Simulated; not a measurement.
# Ag3Au: bonding charge in real space

Aim: see in Ag3Au how the density differs from that of free atoms, which states sit where, how compression changes the bonding charge and where a hole goes. The geometry is as listed and is not relaxed.

Program: an electronic-structure code. Level of theory: DFT PBEsol, scalar-relativistic, plane waves, PAW. These are calculated values, not measurements.

## 1. The structure to begin with

Symmetry: Pm-3m, No. 221, cubic system. The conventional cell has a = 4.111 Å, b = 4.111 Å, c = 4.111 Å, α = 90.00°, β = 90.00°, γ = 90.00°. Ag (site symmetry 4/mmm) is surrounded by 8 Ag at 2.91 Å and 4 Au at 2.91 Å. Around Au (site symmetry m-3m) lie 12 Ag at 2.91 Å.

As a file:

```cif
data_structure
_symmetry_space_group_name_H-M 'P 1'
_symmetry_Int_Tables_number 1
_cell_length_a 4.1111
_cell_length_b 4.1111
_cell_length_c 4.1111
_cell_angle_alpha 90.000
_cell_angle_beta 90.000
_cell_angle_gamma 90.000
_cell_volume 69.48
loop_
_atom_site_label
_atom_site_type_symbol
_atom_site_fract_x
_atom_site_fract_y
_atom_site_fract_z
_atom_site_occupancy
Ag1 Ag 0.50000 0.00000 0.50000 1
Ag2 Ag 0.00000 0.50000 0.50000 1
Ag3 Ag 0.50000 0.50000 0.00000 1
Au1 Au 0.00000 0.00000 0.00000 1
```

The structure comes from the Materials Project (structure only).

## 2. The base run

Contents of input.yaml:

```yaml
crystal:
  lattice:
    - [4.1110932, 0.0, 0.0]
    - [0.0, 4.1110932, 0.0]
    - [0.0, 0.0, 4.1110932]
  atoms:
    - { symbol: Ag, position: [0.5, 0.0, 0.5] }
    - { symbol: Ag, position: [0.0, 0.5, 0.5] }
    - { symbol: Ag, position: [0.5, 0.5, 0.0] }
    - { symbol: Au, position: [0.0, 0.0, 0.0] }
basis:
  ecutwfc: 420
  fft_grid_basis: typed
kpoints:
  mp_grid: { grid: [8, 8, 8] }
hamiltonian:
  xc: pbesol
  pseudopotentials: { kind: paw }
scf:
  occupations: { method: gaussian, width: 0.05 }
output:
  forces: true
  stress: true
  eigenvalues: true
  bader: true
  write_density: true
  volumetric_format: npy
  elf: true
```

Run with:

```console
> dft run input.yaml --threads 1 --pin off --max-ram 2560MiB --backend cpu --events-out ev --progress --plain --runs-dir out
```

What it wrote (excerpt; [...] marks lines left out):

```text
Warning: RAYON_NUM_THREADS=1 ignored (pool sized by the plan → 1); use --threads N
[...]
Pseudopotentials: kind: paw
Pseudopotential: Ag, paw, valence charge 19, recommended cutoff 420 eV (normal), Ag.paw
Pseudopotential: Au, paw, valence charge 19, recommended cutoff 420 eV (normal), Au.paw
Functional definition: PBEsol
[...]
Crystal: 4 atoms, lattice volume = 69.482 Å³
Basis set: ecut = 420 eV, 1357 PW (Γ), exchange–correlation on 60×60×60 points (8 copies of the dense FFT grid, shifted against one another)
Bands: 46, of which v1, the nominal top of the filled ones, is band 38 counted from 1 (37 counted from 0)
Symmetry: 48 space group operations
Space group: Pm-3m (ITA 221), of the structure as read, at distance tolerance 4.1e-5 Å
k-points: 35 of 512
[...]
SCF iter   1: F=—  HF=-35573.995587 eV  |F-HF|=—  |Δ(HF+E_count)|=         —  Δρ=9.18e-3  dr2=5.54e-2  ethr=1.77e-3  ⟨swp⟩=5.9  Hψ=5320  notcnv=0  defer=13
[...]
SCF iter   7: F=-35573.981074 eV  HF=-35573.981074 eV  |F-HF|=1.25e-9  |Δ(HF+E_count)|=   9.71e-9  Δρ=2.08e-6  dr2=2.70e-9  ethr=1.32e-10  ⟨swp⟩=8.2  Hψ=5659  notcnv=0
[...]
SCF converged after 7 iterations
Free energy (F): -35573.981074 eV
[...]
E sigma→0 (E₀):  -35573.979780 eV
Entropy (-TS):   -0.002588 eV (-0.647 meV/atom)
Fermi energy:    17.476229 eV
[...]
--- Forces (eV/Å), atoms counted from 1 ---
  atom   1  Ag     0.00000000    -0.00000000     0.00000000
  atom   2  Ag     0.00000000     0.00000000     0.00000000
  atom   3  Ag     0.00000000    -0.00000000     0.00000000
  atom   4  Au    -0.00000000    -0.00000000    -0.00000000
[...]
--- Stress (GPa, compression-positive) ---
       -4.554714       0.000000       0.000000
       -0.000000      -4.554714       0.000000
        0.000000       0.000000      -4.554714
  P = ⅓ Tr σ = -4.5547 GPa (-45.547 kbar)
--- Band table (eV; the first three rows and the last of 35) ---
[...]
--- Bader charges: 4 sites ---
  site symbol  charge [e]  shift [e]
     0     Ag      0.1001     0.0000
     1     Ag      0.1001     0.0000
     2     Ag      0.1001     0.0000
     3     Au     -0.3002     0.0000
  estimated error of the sums over rays = 3.7e-4 e
```

Run time: 27 s. Hardware: 1 thread of Arm Neoverse N1, shared host; peak memory 0.38 GiB.

## 3. The fields of the base run

Density in a lattice plane of the grid's cell (edges 4.11 and 4.11 Å, at 0.000 of the third edge), which holds Ag and Au.

Ten even steps from ' ' (0.10 e/Å³) to '@' (21.14 e/Å³):
```
**++==::..                              ..::==++
==----::..                              ..::----
::::....                                  ....::
..                                              
                                                
                                                
                    ..::::::..                  
                  ::--==++==--::                
                ..--++##%%##++--..              
                ..--**%%@@%%**--..              
                ..--++##%%##++--..              
                  ::--==++==--::                
                    ..::::::..                  
                                                
                                                
..                                              
::::....                                  ....::
==----::..                              ..::----
**++==::..                              ..::==++
##**==--..                              ..--==**
```
Columns run along the first of these edges and rows up along the second, over one cell in 24 and 20 even steps from the bottom left corner. Atoms in the plane (fractional): Ag at (0.50, 0.50), Au at (0.00, 0.00).

ELF in the same plane.

Ten even steps from '0' (0.14) to '9' (0.87):
```
876553211000000011235567
665543211000000011234556
555432110000000001123455
443321100000000000112334
222211000011111000011222
111110001123332110001111
110000012345554321000001
000000023567776532000000
000000124678987642100000
000000135679997653100000
000000124678987642100000
000000023567776532000000
110000012345554321000001
111110001123332110001111
222211000011111000011222
443321100000000000112334
555432110000000001123455
665543211000000011234556
876553211000000011235567
887654211000000011245678
```
Columns run along the first of these edges and rows up along the second, over one cell in 24 and 20 even steps from the bottom left corner. Atoms in the plane (fractional): Ag at (0.50, 0.50), Au at (0.00, 0.00).

Both are smooth fields of the valence electrons: close to the nuclei they are not physical.

The reference for the deformation density is the superposition of neutral spherical atoms (taken from a run stopped after its first cycle, not shown).

Deformation density: the crystal less neutral atoms. These are valence pseudo-densities (PAW): inside the atomic spheres they are not the true ones.

Deformation density in a lattice plane of the grid's cell (edges 4.11 and 4.11 Å, at 0.000 of the third edge), which holds Ag and Au.

Ten even steps from ' ' (-100.46 × 10⁻³ e/Å³) to '@' (31.07 × 10⁻³ e/Å³):
```
%%##==::::==**%%%%@@@@%%%%%%@@@@%%%%**==::::==##
**==    ::++##%%@@@@@@%%%%%%@@@@@@%%##++::    ==
--::..::==##%%@@@@@@@@%%%%%%@@@@@@@@%%##==::..::
----==++##%%@@@@@@@@%%%%##%%%%@@@@@@@@%%##++==--
****##%%@@@@@@@@%%%%##******##%%%%@@@@@@@@%%##**
%%%%%%@@@@@@@@%%##**==========**##%%@@@@@@@@%%%%
%%@@@@@@@@@@%%##++--..::--::..--++##%%@@@@@@@@@@
@@@@@@@@@@%%##++--....--==--....--++##%%@@@@@@@@
%%%%@@%%%%##**==--::::--::--::::--==**##%%%%@@%%
%%%%%%%%%%##**==--====::  ::====--==**##%%%%%%%%
%%%%@@%%%%##**==--::::--::--::::--==**##%%%%@@%%
@@@@@@@@@@%%##++--....--==--....--++##%%@@@@@@@@
%%@@@@@@@@@@%%##++--..::--::..--++##%%@@@@@@@@@@
%%%%%%@@@@@@@@%%##**==========**##%%@@@@@@@@%%%%
****##%%@@@@@@@@%%%%##******##%%%%@@@@@@@@%%##**
----==++##%%@@@@@@@@%%%%##%%%%@@@@@@@@%%##++==--
--::..::==##%%@@@@@@@@%%%%%%@@@@@@@@%%##==::..::
**==    ::++##%%@@@@@@%%%%%%@@@@@@%%##++::    ==
%%##==::::==**%%%%@@@@%%%%%%@@@@%%%%**==::::==##
%%%%##==--==**%%%%@@@@%%%%%%@@@@%%%%**==--==##%%
```
Columns run along the first of these edges and rows up along the second, over one cell in 24 and 20 even steps from the bottom left corner. Atoms in the plane (fractional): Ag at (0.50, 0.50), Au at (0.00, 0.00).

> Describe the bonding charge.

- Ag–Ag (2.91 Å): Δρ is +0.02 e/Å³ at the midpoint.
- Ag–Au (2.91 Å): Δρ is +0.03 e/Å³ at the midpoint.
- Outside the cores the largest gain is 0.03 e/Å³, 1.6 Å from a Au nucleus, and the largest loss 0.06 e/Å³, at the edge of the Au core regions.
- In all about 0.23 e an atom is rearranged against the free atoms.
- Bader charges: Ag +0.10 and Au −0.30 e.

## 4. Densities by energy window

The windows are set from the levels of the base run, in eV from its Fermi level.

input.yaml: that of step 2 with these lines changed.

```diff
@@ -20,9 +20,26 @@
   occupations: { method: gaussian, width: 0.05 }
+  n_extra_bands: 6
 output:
   forces: true
-  stress: true
+  stress: false
   eigenvalues: true
-  bader: true
-  write_density: true
+  bader: false
+  write_density: false
   volumetric_format: npy
-  elf: true
+  band_densities:
+    - { e_range: [-0.25, 0.25] }
+    - { e_range: [-1.2, 0.0] }
+    - { e_range: [0.0, 1.2] }
+    - { e_range: [-8.24, -5.48] }
+    - { e_range: [-5.48, -2.74] }
+  dos:
+    e_range: [-30, 8]
+    de: 0.02
+    method: { smearing: { sigma: 0.03, scheme: gaussian } }
+    projected: { site_lists: { Ag: [Ag], Au: [Au] } }
+checkpoint:
+  read: start.run
+  write: ck
+  compress: false
+  write_wavefunctions: false
+  write_every: 100000
```

Run with:

```console
> dft run input.yaml --threads 1 --pin off --max-ram 2560MiB --backend cpu --events-out ev --progress --plain --runs-dir out
```

What it wrote (excerpt; [...] marks lines left out):

```text
Warning: RAYON_NUM_THREADS=1 ignored (pool sized by the plan → 1); use --threads N
scf.n_extra_bands = 6 over 38 filled bands (N_el = 76.0): the run solves 44 bands
[...]
[... 4 set-up lines as earlier in the session ...]
[...]
Crystal: 4 atoms, lattice volume = 69.482 Å³
Basis set: ecut = 420 eV, 1357 PW (Γ), exchange–correlation on 60×60×60 points (8 copies of the dense FFT grid, shifted against one another)
Bands: 44, of which v1, the nominal top of the filled ones, is band 38 counted from 1 (37 counted from 0)
[... 2 set-up lines as earlier in the session ...]
k-points: 35 of 512
[...]
SCF converged after 2 iterations
Free energy (F): -35573.981074 eV
[...]
E sigma→0 (E₀):  -35573.979780 eV
Entropy (-TS):   -0.002588 eV (-0.647 meV/atom)
Fermi energy:    17.476235 eV
[...]
--- Forces (eV/Å), atoms counted from 1 ---
  atom   1  Ag    -0.00000000    -0.00000000     0.00000000
  atom   2  Ag     0.00000000     0.00000000     0.00000000
  atom   3  Ag     0.00000000     0.00000000     0.00000000
  atom   4  Au    -0.00000000    -0.00000000     0.00000000
[...]
--- Band table (eV; the first three rows and the last of 35) ---
[...]
--- Band densities, each state counted as filled ---
  window                                       electrons  max residual (eV)  cut levels
  e_range: [-0.25, 0.25]                        0.433594             4.3e-5           0
  e_range: [-1.2, 0]                            1.292969             2.3e-6           0
  e_range: [0, 1.2]                             1.214844             5.4e-5           0
  e_range: [-8.24, -5.48]                       8.750000             2.2e-6           0
  e_range: [-5.48, -2.74]                      28.937500             2.3e-6           0
```

It took 11 s on 1 thread of Arm Neoverse N1, shared host; peak memory 0.36 GiB.

```tsv
window (eV from the Fermi level)	what it holds	electrons a cell	main Löwdin character
−8.2 to −5.5 eV	the lower third of the occupied valence band	8.75	Ag 4d (60 %), Au 5d (20 %) and Ag 5s (15 %)
−5.5 to −2.7 eV	the middle third of the occupied valence band	28.94	Ag 4d (75 %) and Au 5d (20 %)
−1.2 to 0.0 eV	the filled states just under the Fermi level	1.29	Ag 5s (50 %), Ag 4d (25 %) and Au 6s (15 %)
−0.25 to +0.25 eV	the states at the Fermi level	0.43	Ag 5s (50 %), Ag 4d (20 %) and Au 6s (15 %)
0.0 to +1.2 eV	the empty states just over the Fermi level	1.22	Ag 5s (55 %), Au 6s (20 %) and Ag 4d (15 %)
```

Density of the states at the Fermi level, scaled to one electron a cell, in a lattice plane of the grid's cell (edges 4.11 and 4.11 Å, at 0.000 of the third edge), which holds Ag and Au.

Ten even steps from ' ' (5.81 × 10⁻³ per Å³) to '@' (156.74 × 10⁻³ per Å³):
```
##**==--....                          ....--==**
====----....                          ....----==
..::::::..                              ..::::::
........                                  ......
                                                
                                                
                  ..............                
                ..::::------::::..              
                ..::--++++++--::..              
                  ..--**##**--..                
                ..::--++++++--::..              
                ..::::------::::..              
                  ..............                
                                                
                                                
........                                  ......
..::::::..                              ..::::::
====----....                          ....----==
##**==--....                          ....--==**
@@%%++::....                          ....::++%%
```
Columns run along the first of these edges and rows up along the second, over one cell in 24 and 20 even steps from the bottom left corner. Atoms in the plane (fractional): Ag at (0.50, 0.50), Au at (0.00, 0.00).

Löwdin projections on the PAW files' atomic orbitals give Ag 5s (50 %), Ag 4d (20 %) and Au 6s (15 %). In space (atomic cells sized by Bader volumes) the density divides as Ag about 65 % and Au about 35 %. 

[end of part 1 of 2]
